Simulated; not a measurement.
# C₂H₆ClNZn: a spread of methods and bases

How do the results and run time of C₂H₆ClNZn respond when the settings are drawn wide?

Program: an electronic-structure code, Gaussian basis. Level of theory: the settings change from run to run. These are calculated values, not measurements.

## 1. The geometry

The structure was relaxed beforehand with PBE0-D4 in a triple-zeta def2 set.

SMILES `C[N](C)[Zn][Cl]`, 11 atoms, charge 0, spin multiplicity 1.

Atoms are counted from 1 here; the program's logs count them from 0.

Bond lengths: C1–N2 1.438 Å, C1–H6 1.102 Å, C1–H7 1.102 Å, C1–H8 1.093 Å, N2–C3 1.438 Å, N2–Zn4 1.800 Å, C3–H9 1.102 Å, C3–H10 1.093 Å, C3–H11 1.102 Å, Zn4–Cl5 2.092 Å. Angles: N2–C1–H6 111.7°, N2–C1–H7 111.7°, N2–C1–H8 111.6°, H6–C1–H7 107.0°, H6–C1–H8 107.3°, H7–C1–H8 107.3°, C1–N2–C3 112.8°, C1–N2–Zn4 123.6°, C3–N2–Zn4 123.6°, N2–C3–H9 111.7°, N2–C3–H10 111.6°, N2–C3–H11 111.7°, H9–C3–H10 107.3°, H9–C3–H11 107.0°, H10–C3–H11 107.3°, N2–Zn4–Cl5 179.9°.

As a file:

```mol
C2H6ClNZn
  3D, bonds by distance, orders not assigned

 11 10  0  0  0  0  0  0  0  0999 V2000
   -1.1099   -0.5144    0.5522 C   0  0
   -0.0119    0.1532   -0.0939 N   0  0
    1.2348   -0.5470    0.0625 C   0  0
   -0.1780    1.7040   -0.9924 Zn  0  0
   -0.3717    3.5046   -2.0393 Cl  0  0
   -0.9422   -0.6209    1.6359 H   0  0
   -1.2642   -1.5282    0.1495 H   0  0
   -2.0466    0.0329    0.4209 H   0  0
    1.5120   -0.6550    1.1234 H   0  0
    2.0549   -0.0241   -0.4357 H   0  0
    1.1880   -1.5623   -0.3626 H   0  0
  1  2  8  0
  2  3  8  0
  2  4  8  0
  4  5  8  0
  1  6  8  0
  1  7  8  0
  1  8  8  0
  3  9  8  0
  3 10  8  0
  3 11  8  0
M  END
```

## 2. B97/aug-pcseg-2

Set apart from the defaults: density fitting with def2-universal-jkfit, a grid of angular degree 23, the search for lower states set to off.

in.yaml

```yaml
crystal:
  periodic: [false, false, false]
  atoms:
    - {symbol: C, position_ang: [-1.109867, -0.514397, 0.552221]}
    - {symbol: N, position_ang: [-0.011856, 0.153230, -0.093920]}
    - {symbol: C, position_ang: [1.234776, -0.546971, 0.062524]}
    - {symbol: Zn, position_ang: [-0.177993, 1.704011, -0.992408]}
    - {symbol: Cl, position_ang: [-0.371687, 3.504577, -2.039329]}
    - {symbol: H, position_ang: [-0.942189, -0.620893, 1.635936]}
    - {symbol: H, position_ang: [-1.264164, -1.528191, 0.149496]}
    - {symbol: H, position_ang: [-2.046568, 0.032931, 0.420894]}
    - {symbol: H, position_ang: [1.512025, -0.654986, 1.123356]}
    - {symbol: H, position_ang: [2.054855, -0.024051, -0.435722]}
    - {symbol: H, position_ang: [1.187968, -1.562259, -0.362648]}
basis:
  gaussian: {orbitals: aug-pcseg-2, fitting: {mean_field: def2-universal-jkfit}, final_grid: {core_spheres: 8, valence_spheres: 7, degree: 23}}
hamiltonian: {xc: {name: B97}}
scf: {lower_state_search: off}
output: {forces: true}
```

Launch:

```console
dft run in.yaml --threads 4 --pin off --events-out ev --progress --plain --max-ram 11315MiB
```

What it wrote, shortened:

```text
Functional definition: B97
  name "B97"
  cite "Becke, J. Chem. Phys. 107, 8554 (1997) doi:10.1063/1.475007"
[...]
      + integral(e_c_pw_opposite_spin*poly(b97_u_opposite, cos0, cos1, cos2))
[...]
727 factors; integrals over basis functions are off by at most 1.1e0 eV
[...]
mean field -64603.57268670 eV, -2374.1375063619 hartree, gradient 9.6e-6 eV, S^2 0.000000; 0 other end points of the search recorded, 0 dependent functions left out
[...]
reference -64603.57273712 eV, -2374.1375082147 hartree; 36, 36 occupied and 371, 371 virtual orbitals, 727 factors
Total energy: -64603.57273712 eV, -2374.1375082147 hartree
Atom 0 at    -1.109867    -0.514397     0.552221 Å, force    -0.280577    -0.137319     0.145200 eV/Å
Atom 1 at    -0.011856     0.153230    -0.093920 Å, force    -0.005328     0.046753    -0.028404 eV/Å
Atom 2 at     1.234776    -0.546971     0.062524 Å, force     0.311516    -0.145506     0.021576 eV/Å
Atom 3 at    -0.177993     1.704011    -0.992408 Å, force    -0.010522     0.097629    -0.056957 eV/Å
Atom 4 at    -0.371687     3.504577    -2.039329 Å, force    -0.021680     0.201392    -0.117201 eV/Å
Atom 5 at    -0.942189    -0.620893     1.635936 Å, force    -0.012324    -0.008228     0.022070 eV/Å
Atom 6 at    -1.264164    -1.528191     0.149496 Å, force    -0.017631    -0.020967     0.001333 eV/Å
Atom 7 at    -2.046568     0.032931     0.420894 Å, force    -0.016433    -0.001580     0.004894 eV/Å
Atom 8 at     1.512025    -0.654986     1.123356 Å, force     0.019889    -0.008675     0.015299 eV/Å
Atom 9 at     2.054855    -0.024051    -0.435722 Å, force     0.016959    -0.002050    -0.002083 eV/Å
Atom 10 at     1.187968    -1.562259    -0.362648 Å, force     0.016131    -0.021450    -0.005726 eV/Å
Dipole moment:     0.040909    -0.377891     0.220951 e Å
Checks for a lower state left out: stability, starts, cluster_reference, orbital_swaps, neighbouring_geometries, increment
```

Wall time 6.5 s (4 threads of Intel Xeon Platinum 8259CL at 2.50GHz, shared host); peak memory 0.99 GiB.

Largest force 0.344 eV/Å, dipole 2.11 D.

## 3. B3LYP/def2-mTZVPP

in.yaml: that of step 2 with these lines changed.

```diff
@@ -15,5 +15,3 @@
 basis:
-  gaussian: {orbitals: aug-pcseg-2, fitting: {mean_field: def2-universal-jkfit}, final_grid: {core_spheres: 8, valence_spheres: 7, degree: 23}}
-hamiltonian: {xc: {name: B97}}
-scf: {lower_state_search: off}
-output: {forces: true}
+  gaussian: {orbitals: def2-mTZVPP}
+hamiltonian: {xc: {name: B3LYP}}
```

The command is unchanged.

What it wrote, shortened:

```text
Functional definition: B3LYP
  name "B3LYP"
  cite "Stephens, Devlin, Chabalowski & Frisch, J. Phys. Chem. 98, 11623 (1994) doi:10.1021/j100096a001"
  cite "Becke, Phys. Rev. A 38, 3098 (1988) doi:10.1103/PhysRevA.38.3098"
  cite "Lee, Yang & Parr, Phys. Rev. B 37, 785 (1988) doi:10.1103/PhysRevB.37.785"
  cite "Vosko, Wilk & Nusair, Can. J. Phys. 58, 1200 (1980) doi:10.1139/p80-159"
[...]
1570 factors; their error is unknown
[...]
mean field -64608.97534961 eV, -2374.3360505618 hartree, gradient 3.3e-5 eV, S^2 0.000000; 0 other end points of the search recorded, 0 dependent functions left out
reference -64608.97563451 eV, -2374.3360610318 hartree; 36, 36 occupied and 116, 116 virtual orbitals, 1570 factors
Total energy: -64608.97563451 eV, -2374.3360610318 hartree
```

Run time: 2 s. Hardware: 4 threads of Intel Xeon Platinum 8259CL at 2.50GHz, shared host; peak memory 0.6 GiB.

## 4. SVWN5/STO-3G

Options: a point charge of 0.50 e beside it, relativity set to none.

in.yaml: that of step 3 with these lines changed.

```diff
@@ -15,3 +15,4 @@
 basis:
-  gaussian: {orbitals: def2-mTZVPP}
-hamiltonian: {xc: {name: B3LYP}}
+  gaussian: {orbitals: STO-3G, point_charges: [{charge: 0.50, position_ang: [6.939, 0.392, -0.423]}]}
+hamiltonian: {xc: {name: SVWN5}, pseudopotentials: {relativity: none}}
+output: {forces: true}
```

The command is unchanged.

What it wrote, shortened:

```text
Functional definition: SVWN5
  name "SVWN5"
  cite "Dirac, Proc. Camb. Phil. Soc. 26, 376 (1930) doi:10.1017/S0305004100016108"
  cite "Slater, Phys. Rev. 81, 385 (1951) doi:10.1103/PhysRev.81.385"
  cite "Vosko, Wilk & Nusair, Can. J. Phys. 58, 1200 (1980) doi:10.1139/p80-159"
[...]
554 factors; integrals over basis functions are off by at most 4.3e-4 eV
[...]
mean field -63701.48773177 eV, -2340.9864957234 hartree, gradient 2.8e-6 eV, S^2 0.000000; 6 other end points of the search recorded, 0 dependent functions left out
[...]
reference -63701.48775614 eV, -2340.9864966189 hartree; 36, 36 occupied and 12, 12 virtual orbitals, 554 factors
Total energy: -63701.48775614 eV, -2340.9864966189 hartree
Atom 0 at    -1.109867    -0.514397     0.552221 Å, force    -1.009593    -0.757592     0.675930 eV/Å
Atom 1 at    -0.011856     0.153230    -0.093920 Å, force    -0.661224     7.198872    -4.193312 eV/Å
Atom 2 at     1.234776    -0.546971     0.062524 Å, force     1.133340    -0.775196     0.223791 eV/Å
Atom 3 at    -0.177993     1.704011    -0.992408 Å, force     0.401540    -4.051507     2.351426 eV/Å
Atom 4 at    -0.371687     3.504577    -2.039329 Å, force     0.170419    -1.522426     0.883457 eV/Å
Atom 5 at    -0.942189    -0.620893     1.635936 Å, force     0.117989    -0.048430     0.371559 eV/Å
Atom 6 at    -1.264164    -1.528191     0.149496 Å, force     0.005185    -0.364970    -0.146286 eV/Å
Atom 7 at    -2.046568     0.032931     0.420894 Å, force    -0.333467     0.383146    -0.161068 eV/Å
Atom 8 at     1.512025    -0.654986     1.123356 Å, force     0.026821    -0.070051     0.413967 eV/Å
Atom 9 at     2.054855    -0.024051    -0.435722 Å, force     0.218861     0.390230    -0.295895 eV/Å
Atom 10 at     1.187968    -1.562259    -0.362648 Å, force    -0.080412    -0.389749    -0.119705 eV/Å
Dipole moment:     0.012834    -0.639720     0.378625 e Å
```

It took 8 s on 4 threads of Intel Xeon Platinum 8259CL at 2.50GHz, shared host; peak memory 0.6 GiB.

Largest force 8.357 eV/Å, dipole 3.57 D.

## 5. PBE0/6-31G*

in.yaml: that of step 4 with these lines changed.

```diff
@@ -15,4 +15,3 @@
 basis:
-  gaussian: {orbitals: STO-3G, point_charges: [{charge: 0.50, position_ang: [6.939, 0.392, -0.423]}]}
-hamiltonian: {xc: {name: SVWN5}, pseudopotentials: {relativity: none}}
-output: {forces: true}
+  gaussian: {orbitals: "6-31G*"}
+hamiltonian: {xc: {name: PBE0}}
```

Launched as before.

What it wrote:

```text
Functional definition: PBE0
  name "PBE0"
  cite "Adamo & Barone, J. Chem. Phys. 110, 6158 (1999) doi:10.1063/1.478522"
  cite "Perdew, Burke & Ernzerhof, Phys. Rev. Lett. 77, 3865 (1996) doi:10.1103/PhysRevLett.77.3865"
  parent pbe
  parameter a = 0.25
  parameter kappa = 0.804
  parameter beta = 0.06672455060314922
  exchange = (1 - a)*pbe_x(kappa = kappa, mu = beta*pi^2/3) + a*exact_x
  correlation = pbe_c(beta = beta)
1108 factors; integrals over basis functions are off by at most 9.5e-4 eV
mean field evaluation 1: about -64572.8215 eV, gradient 6.3e1 eV
mean field evaluation 2: about -64548.8804 eV, gradient 1.2e2 eV
mean field evaluation 4: about -64580.8745 eV, gradient 6.9e0 eV
mean field evaluation 8: about -64581.2023 eV, gradient 1.1e0 eV
mean field evaluation 16: about -64581.2055 eV, gradient 1.2e-4 eV
mean field -64581.20547207 eV, -2373.3155263852 hartree, gradient 1.2e-5 eV, S^2 0.000000; 0 other end points of the search recorded, 0 dependent functions left out
reference -64581.20550261 eV, -2373.3155275075 hartree; 36, 36 occupied and 76, 76 virtual orbitals, 1108 factors
Total energy: -64581.20550261 eV, -2373.3155275075 hartree
```

It took 2 s on 4 threads of Intel Xeon Platinum 8259CL at 2.50GHz, shared host; peak memory 0.6 GiB.

## 6. wB97M-V/6-31G*

in.yaml: that of step 5 with these lines changed.

```diff
@@ -16,2 +16,3 @@
   gaussian: {orbitals: "6-31G*"}
-hamiltonian: {xc: {name: PBE0}}
+hamiltonian: {xc: {name: wB97M-V}}
+output: {forces: true}
```

Launched as before.

What it wrote, shortened:

```text
Functional definition: wB97M-V
  name "wB97M-V"
  cite "Mardirossian & Head-Gordon, J. Chem. Phys. 144, 214110 (2016) doi:10.1063/1.4952647"
  cite "Becke, J. Chem. Phys. 107, 8554 (1997) doi:10.1063/1.475007"
  cite "Vydrov & Van Voorhis, J. Chem. Phys. 133, 244103 (2010) doi:10.1063/1.3521275"
  # Of w^i u^j: cxij and so on, Table III.
[...]
  gx(w, u) = 1 - cx + cx01*u + cx10*w
  gss(w, u) = css00 + css04*u^4 + css10*w + css20*w^2 + css43*w^4*u^3
  gos(w, u) = cos00 + cos10*w + (cos20 + cos21*u)*w^2 + (cos60 + cos61*u)*w^6
[...]
      + integral(e_c_pw_mod_opposite_spin*gos(b97_w_opposite, b97_u_opposite)) + vv10(b, c)
1108 factors; integrals over basis functions are off by at most 9.5e-4 eV
258 factors; integrals over basis functions are off by at most 1.4e-5 eV
[...]
Atom 1 at    -0.011856     0.153230    -0.093920 Å, force    -0.089741     0.833063    -0.484801 eV/Å
Atom 2 at     1.234776    -0.546971     0.062524 Å, force     0.147055    -0.190202     0.084430 eV/Å
Atom 3 at    -0.177993     1.704011    -0.992408 Å, force     0.035571    -0.331715     0.192259 eV/Å
Atom 4 at    -0.371687     3.504577    -2.039329 Å, force     0.015443    -0.144023     0.083500 eV/Å
Atom 5 at    -0.942189    -0.620893     1.635936 Å, force     0.002703    -0.006941     0.058366 eV/Å
Atom 6 at    -1.264164    -1.528191     0.149496 Å, force    -0.014261    -0.054509    -0.018786 eV/Å
Atom 7 at    -2.046568     0.032931     0.420894 Å, force    -0.065785     0.072322    -0.029957 eV/Å
Atom 8 at     1.512025    -0.654986     1.123356 Å, force     0.020679    -0.007191     0.054567 eV/Å
Atom 9 at     2.054855    -0.024051    -0.435722 Å, force     0.050188     0.070701    -0.054180 eV/Å
Atom 10 at     1.187968    -1.562259    -0.362648 Å, force     0.004096    -0.054780    -0.022626 eV/Å
Dipole moment:     0.047282    -0.436466     0.255353 e Å
```

It took 8.5 s on 4 threads of Intel Xeon Platinum 8259CL at 2.50GHz, shared host; peak memory 0.6 GiB.

Largest force 0.968 eV/Å, dipole 2.44 D.

## 7. wB97X/def2-mTZVPP

This run has unrestricted orbitals, a grid of angular degree 47.

in.yaml: that of step 6 with these lines changed.

```diff
@@ -15,4 +15,4 @@
 basis:
-  gaussian: {orbitals: "6-31G*"}
-hamiltonian: {xc: {name: wB97M-V}}
-output: {forces: true}
+  gaussian: {orbitals: def2-mTZVPP, final_grid: {core_spheres: 20, valence_spheres: 16, degree: 47}}
+magnetization: {spin_polarized: true, initial_magnetization: 0}
+hamiltonian: {xc: {name: wB97X}}
```

Launched as before.

What it wrote, shortened:

```text
Functional definition: wB97X
  name "wB97X"
  cite "Chai & Head-Gordon, J. Chem. Phys. 128, 084106 (2008) doi:10.1063/1.2834918"
  cite "Becke, J. Chem. Phys. 107, 8554 (1997) doi:10.1063/1.475007"
[...]
  # The coefficients of nought are those of the uniform gas.
[...]
      + exact_x_lr(omega)
[...]
      + integral(e_c_pw_opposite_spin*poly(b97_u_opposite, 1, cos1, cos2, cos3, cos4))
1460 factors; integrals over basis functions are off by at most 1.2e-3 eV
311 factors; integrals over basis functions are off by at most 1.0e-5 eV
[...]
mean field -64607.27542015 eV, -2374.2735793064 hartree, gradient 6.1e-5 eV, S^2 0.000000; 0 other end points of the search recorded, 0 dependent functions left out
reference -64607.27538706 eV, -2374.2735780902 hartree; 36, 36 occupied and 116, 116 virtual orbitals, 1460 factors
Total energy: -64607.27538706 eV, -2374.2735780902 hartree
```

Run time: 8 s. Hardware: 4 threads of Intel Xeon Platinum 8259CL at 2.50GHz, shared host; peak memory 0.79 GiB.

⟨S²⟩ 0.000.

## 8. CAM-B3LYP/def2-SVP

in.yaml: that of step 7 with these lines changed.

```diff
@@ -15,4 +15,3 @@
 basis:
-  gaussian: {orbitals: def2-mTZVPP, final_grid: {core_spheres: 20, valence_spheres: 16, degree: 47}}
-magnetization: {spin_polarized: true, initial_magnetization: 0}
-hamiltonian: {xc: {name: wB97X}}
+  gaussian: {orbitals: def2-SVP}
+hamiltonian: {xc: {name: CAM-B3LYP}}
```

Same command.

What it wrote, shortened:

```text
Functional definition: CAM-B3LYP
  name "CAM-B3LYP"
  cite "Yanai, Tew & Handy, Chem. Phys. Lett. 393, 51 (2004) doi:10.1016/j.cplett.2004.06.011"
  cite "Iikura, Tsuneda, Yanai & Hirao, J. Chem. Phys. 115, 3540 (2001) doi:10.1063/1.1383587"
  cite "Becke, Phys. Rev. A 38, 3098 (1988) doi:10.1103/PhysRevA.38.3098"
  cite "Lee, Yang & Parr, Phys. Rev. B 37, 785 (1988) doi:10.1103/PhysRevB.37.785"
  cite "Vosko, Wilk & Nusair, Can. J. Phys. 58, 1200 (1980) doi:10.1139/p80-159"
[...]
  # Exact exchange under (alpha + beta erf(omega r))/r, Becke's under what is left of 1/r.
[...]
1204 factors; integrals over basis functions are off by at most 1.4e-3 eV
306 factors; integrals over basis functions are off by at most 2.2e-5 eV
[...]
mean field -64593.25249415 eV, -2373.7582462810 hartree, gradient 3.9e-5 eV, S^2 0.000000; 0 other end points of the search recorded, 0 dependent functions left out
reference -64593.25261748 eV, -2373.7582508131 hartree; 36, 36 occupied and 85, 85 virtual orbitals, 1204 factors
Total energy: -64593.25261748 eV, -2373.7582508131 hartree
```

Run time: 2.8 s. Hardware: 4 threads of Intel Xeon Platinum 8259CL at 2.50GHz, shared host; peak memory 0.6 GiB.

## 9. r2SCAN50/aug-pcseg-2

Set apart from the defaults: atoms shaken by 0.15 Å, density fitting with def2-universal-jkfit.

in.yaml

```yaml
crystal:
  periodic: [false, false, false]
  atoms:
    - {symbol: C, position_ang: [-1.111277, -0.348231, 0.596977]}
    - {symbol: N, position_ang: [0.175051, 0.334575, -0.013712]}
    - {symbol: C, position_ang: [1.215273, -0.900142, 0.054695]}
    - {symbol: Zn, position_ang: [0.117140, 1.620172, -1.202029]}
    - {symbol: Cl, position_ang: [-0.549882, 3.751503, -1.925360]}
    - {symbol: H, position_ang: [-0.739277, -0.449226, 1.422520]}
    - {symbol: H, position_ang: [-1.238998, -1.588065, 0.063659]}
    - {symbol: H, position_ang: [-2.045330, -0.037086, 0.498512]}
    - {symbol: H, position_ang: [1.393946, -0.704340, 1.496140]}
    - {symbol: H, position_ang: [2.042859, 0.156213, -0.347744]}
    - {symbol: H, position_ang: [1.275318, -1.631431, -0.473103]}
basis:
  gaussian: {orbitals: aug-pcseg-2, fitting: {mean_field: def2-universal-jkfit}}
hamiltonian: {xc: {name: r2SCAN50}}
```

The command is unchanged.

What it wrote, shortened:

```text
Functional definition: r2SCAN50
  name "r2SCAN50"
  cite "Bursch, Neugebauer, Ehlert & Grimme, J. Chem. Phys. 156, 134105 (2022) doi:10.1063/5.0086040"
  cite "Furness, Kaplan, Ning, Perdew & Sun, J. Phys. Chem. Lett. 11, 8208 (2020) doi:10.1021/acs.jpclett.0c02405"
  cite "Furness, Kaplan, Ning, Perdew & Sun, J. Phys. Chem. Lett. 11, 9248 (2020) doi:10.1021/acs.jpclett.0c03077"
  parent r2scan
[...]
727 factors; integrals over basis functions are off by at most 1.2e0 eV
[...]
mean field -64594.14900971 eV, -2373.7911926201 hartree, gradient 7.8e-5 eV, S^2 0.000000; 0 other end points of the search recorded, 0 dependent functions left out
reference -64594.14902560 eV, -2373.7911932042 hartree; 36, 36 occupied and 371, 371 virtual orbitals, 727 factors
Total energy: -64594.14902560 eV, -2373.7911932042 hartree
```

Run time: 13 s. Hardware: 4 threads of Intel Xeon Platinum 8259CL at 2.50GHz, shared host; peak memory 1 GiB.

## 10. B2PLYP/cc-pVTZ-DK

Set apart from the defaults: charge -1, multiplicity 2, density fitting with def2-universal-jkfit, the search for lower states set to full.

in.yaml

```yaml
crystal:
  periodic: [false, false, false]
  atoms:
    - {symbol: C, position_ang: [-1.109867, -0.514397, 0.552221]}
    - {symbol: N, position_ang: [-0.011856, 0.153230, -0.093920]}
    - {symbol: C, position_ang: [1.234776, -0.546971, 0.062524]}
    - {symbol: Zn, position_ang: [-0.177993, 1.704011, -0.992408]}
    - {symbol: Cl, position_ang: [-0.371687, 3.504577, -2.039329]}
    - {symbol: H, position_ang: [-0.942189, -0.620893, 1.635936]}
    - {symbol: H, position_ang: [-1.264164, -1.528191, 0.149496]}
    - {symbol: H, position_ang: [-2.046568, 0.032931, 0.420894]}
    - {symbol: H, position_ang: [1.512025, -0.654986, 1.123356]}
    - {symbol: H, position_ang: [2.054855, -0.024051, -0.435722]}
    - {symbol: H, position_ang: [1.187968, -1.562259, -0.362648]}
basis:
  gaussian: {orbitals: cc-pVTZ-DK, fitting: {mean_field: def2-universal-jkfit}}
total_charge: -1
magnetization: {spin_polarized: true, initial_magnetization: 1}
hamiltonian: {xc: {name: B2PLYP}}
scf: {lower_state_search: full}
```

Same command.

What it wrote, shortened:

```text
Functional definition: B2PLYP
  name "B2PLYP"
  cite "Grimme, J. Chem. Phys. 124, 034108 (2006) doi:10.1063/1.2148954"
  cite "Becke, Phys. Rev. A 38, 3098 (1988) doi:10.1103/PhysRevA.38.3098"
  cite "Lee, Yang & Parr, Phys. Rev. B 37, 785 (1988) doi:10.1103/PhysRevB.37.785"
[...]
727 factors; integrals over basis functions are off by at most 9.5e-1 eV
[...]
mean field -65070.82042807 eV, -2391.3085441452 hartree, gradient 6.4e-6 eV, S^2 0.752058; 7 other end points of the search recorded, 0 dependent functions left out
13 core orbitals not correlated: weight in the atoms' cores, before any rotation towards them, 1.000 or more for the frozen orbitals, at most 0.000 for the correlated occupied ones
reference -65070.82061260 eV, -2391.3085509265 hartree; 24, 23 occupied and 239, 240 virtual orbitals, 727 factors
second order -53.86769908 eV of doubles, -0.00000000 eV of singles
Total energy: -65085.36489135 eV, -2391.8430433122 hartree
Relativity: scalar
```

It took 42 s on 4 threads of Intel Xeon Platinum 8259CL at 2.50GHz, shared host; peak memory 0.92 GiB.

⟨S²⟩ 0.752.

## 11. All runs side by side

```
               level  charge  multiplicity               geometry  functions  energy (eV)   time
     B97/aug-pcseg-2       0             1                relaxed        407   -64603.573  6.5 s
   B3LYP/def2-mTZVPP       0             1                relaxed        152   -64608.976    2 s
        SVWN5/STO-3G       0             1  relaxed, point charge         48   -63701.488    8 s
         PBE0/6-31G*       0             1                relaxed        112   -64581.206    2 s
      wB97M-V/6-31G*       0             1                relaxed        112   -64591.261  8.5 s
   wB97X/def2-mTZVPP       0             1                relaxed        152   -64607.275    8 s
  CAM-B3LYP/def2-SVP       0             1                relaxed        121   -64593.253  2.8 s
r2SCAN50/aug-pcseg-2       0             1                 shaken        407   -64594.149   13 s
   B2PLYP/cc-pVTZ-DK      -1             2                relaxed        276   -65085.365   42 s
```

## 12. What came out

| quantity | value |
| --- | --- |
| runs | 9 |
| quickest | PBE0/6-31G*, 2 s |
| slowest | B2PLYP/cc-pVTZ-DK, 42 s |
| spread of total energies, same state and geometry | 27.8 eV |
| dipole, same state and geometry | 2.11 to 2.44 D |

Run time spans a factor of 21, from PBE0/6-31G* to B2PLYP/cc-pVTZ-DK. The jobs differ in tasks and options as well as level. The totals spread over 28 eV; they can't be compared across methods or bases. At the PBE0-D4/def2-TZVP geometry and in the same state, runs without warnings or point charges leave forces up to 0.97 eV/Å (wB97M-V/6-31G*).
